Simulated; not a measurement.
# Molecular dynamics of Na$_{4}$H$_{5}$CO$_{5}$

The input (input.yaml):

```yaml
crystal:
  lattice:
    - [5.458013, 0.0, 0.0]
    - [1.894233, 5.118768, 0.0]
    - [0.0, 0.0, 19.397366]
  atoms:
    - { symbol: Na, position: [0.0, 0.0, 0.0515534] }
    - { symbol: Na, position: [0.5, 0.5, 0.0515534] }
    - { symbol: H, position: [0.9908085, 0.4908085, 0.0556707] }
    - { symbol: H, position: [0.2515515, 0.7515515, 0.1628443] }
    - { symbol: O, position: [0.8105738, 0.3105738, 0.1364056] }
    - { symbol: O, position: [0.4317861, 0.9317861, 0.0821093] }
    - { symbol: Na, position: [0.7423599, 0.7423599, 0.1669616] }
    - { symbol: Na, position: [0.2423599, 0.2423599, 0.1669616] }
    - { symbol: H, position: [0.7331684, 0.2331684, 0.1710789] }
    - { symbol: H, position: [0.9939114, 0.4939114, 0.2782525] }
    - { symbol: O, position: [0.5529337, 0.0529337, 0.2518138] }
    - { symbol: O, position: [0.1741461, 0.6741461, 0.1975176] }
    - { symbol: C, position: [0.5109685, 0.35726, 0.3614977], spin: 1.0 }
    - { symbol: H, position: [0.5897693, 0.1723241, 0.3898521] }
    - { symbol: O, position: [0.4487574, 0.503262, 0.4104734] }
magnetization:
  spin_polarized: true
basis:
  ecutwfc: 420.0
kpoints:
  mp_grid: { grid: [2, 2, 1] }
hamiltonian:
  xc: pbe
  dispersion: d3bj
scf:
  occupations: { method: fermi_dirac, width: 0.02 }
  lower_state_search: "off"
md:
  timestep: 0.5
  n_steps: 270
  ensemble: nve
  initial_velocities: zero
  seed: 420113
  initial_site_velocities:
    - { site: 12, velocity: [0.007413, 0.0, -0.008834] }
    - { site: 13, velocity: [0.007413, 0.0, -0.008834] }
    - { site: 14, velocity: [0.007413, 0.0, -0.008834] }
  constraints: [{ sites: [0, 1, 2] }]
```

Run as:

```bash
$ dft run input.yaml --threads 1 --pin off --max-ram 3072MiB --backend cpu --events-out ev --progress --plain --runs-dir out
```

It starts from an unrelaxed structure (largest force component 3.45 eV/Å).

Output, in part (step lines):

```
md step     0: t =     0.00 fs  T =   128.9 K  F+E_penalty+E_count = -9103.92252041 eV  E_kin = 0.199987 eV  conserved = -9103.72253325 eV  (55 SCF iters)
md step     1: t =     0.50 fs  T =   136.4 K  F+E_penalty+E_count = -9103.93425782 eV  E_kin = 0.211641 eV  conserved = -9103.72261662 eV  (18 SCF iters)
md step     2: t =     1.00 fs  T =   156.1 K  F+E_penalty+E_count = -9103.96490563 eV  E_kin = 0.242066 eV  conserved = -9103.72283974 eV  (19 SCF iters)
md step     3: t =     1.50 fs  T =   185.6 K  F+E_penalty+E_count = -9104.01096999 eV  E_kin = 0.287834 eV  conserved = -9103.72313556 eV  (22 SCF iters)
md step     4: t =     2.00 fs  T =   222.0 K  F+E_penalty+E_count = -9104.06779602 eV  E_kin = 0.344365 eV  conserved = -9103.72343070 eV  (21 SCF iters)
md step     5: t =     2.50 fs  T =   262.4 K  F+E_penalty+E_count = -9104.13073646 eV  E_kin = 0.407064 eV  conserved = -9103.72367230 eV  (21 SCF iters)
md step     6: t =     3.00 fs  T =   304.4 K  F+E_penalty+E_count = -9104.19600519 eV  E_kin = 0.472166 eV  conserved = -9103.72383968 eV  (19 SCF iters)
md step     7: t =     3.50 fs  T =   346.2 K  F+E_penalty+E_count = -9104.26101039 eV  E_kin = 0.537068 eV  conserved = -9103.72394210 eV  (22 SCF iters)
[... lines left out ...]
```

The steps, from the saved trajectory:

```
time (fs)  T (K)  potential energy less start (eV)  conserved less start (meV/atom)
      0.0    129                             0.000                             0.00
      4.5    426                            -0.462                            -0.10
      9.0    686                            -0.865                            -0.06
     13.5   1184                            -1.635                             0.14
     18.0   1990                            -2.941                            -3.56
     22.5   1411                            -2.013                            -1.63
     27.0    898                            -1.221                            -1.83
     31.5   2632                            -3.924                            -2.81
     36.0   2159                            -3.183                            -2.31
     40.5   1422                            -2.036                            -1.98
     45.0   2850                            -4.261                            -2.72
     49.5   2312                            -3.418                            -2.08
     54.0   1630                            -2.356                            -1.84
     58.5   2644                            -3.931                            -1.92
     63.0   2019                            -2.960                            -1.90
     67.5   1959                            -2.868                            -1.91
     72.0   2152                            -3.140                            -0.14
     76.5   1635                            -2.362                            -1.75
     81.0   2299                            -3.388                            -1.46
     85.5   3604                            -5.455                            -4.38
     90.0   3392                            -5.102                            -2.69
     94.5   1621                            -2.342                            -1.85
     99.0   1702                            -2.468                            -1.90
    103.5   3280                            -4.917                            -1.93
    108.0   4226                            -6.501                            -9.72
    112.5   2190                            -3.219                            -1.54
    117.0   2676                            -3.988                            -2.49
    121.5   3940                            -5.927                            -1.09
    126.0   2679                            -3.983                            -1.78
    130.5   2632                            -3.912                            -1.93
    135.0   2239                            -3.232                             2.75
```

All steps were run. The conserved energy wandered by up to 9.7 meV per atom (net 2.8 meV per atom), which is poor conservation. A run of 0.14 ps of so small a system gives no equilibrium averages. Limits of this set-up: coarse k mesh, thin slab, slab without dipole correction.

Mean squared displacements from the first frame to the last: Na 0.05 Å², H 3.86 Å², O 1.07 Å², C 1.98 Å².

Last frame:

```xyz
15
Lattice="5.4580 0.0000 0.0000 1.8942 5.1188 0.0000 0.0000 0.0000 19.3974" Properties=species:S:1:pos:R:3
Na 0.000 0.000 1.000
Na 3.676 2.559 1.000
H 6.338 2.512 1.080
H 3.535 5.066 1.881
O 4.709 1.551 2.553
O 4.170 4.832 1.337
Na 5.529 3.986 3.066
Na 1.649 1.165 2.941
H 3.741 1.269 3.332
H 7.334 3.377 3.322
O 3.155 0.126 4.868
O 2.263 3.642 2.763
C 4.494 2.744 7.295
H 3.283 1.190 4.560
O 4.750 1.854 6.678
```

Run time: 31 min on 1 thread of AMD EPYC 9R45 96-Core Processor (Zen 5), with other jobs on the host, peak memory 0.96 GiB.
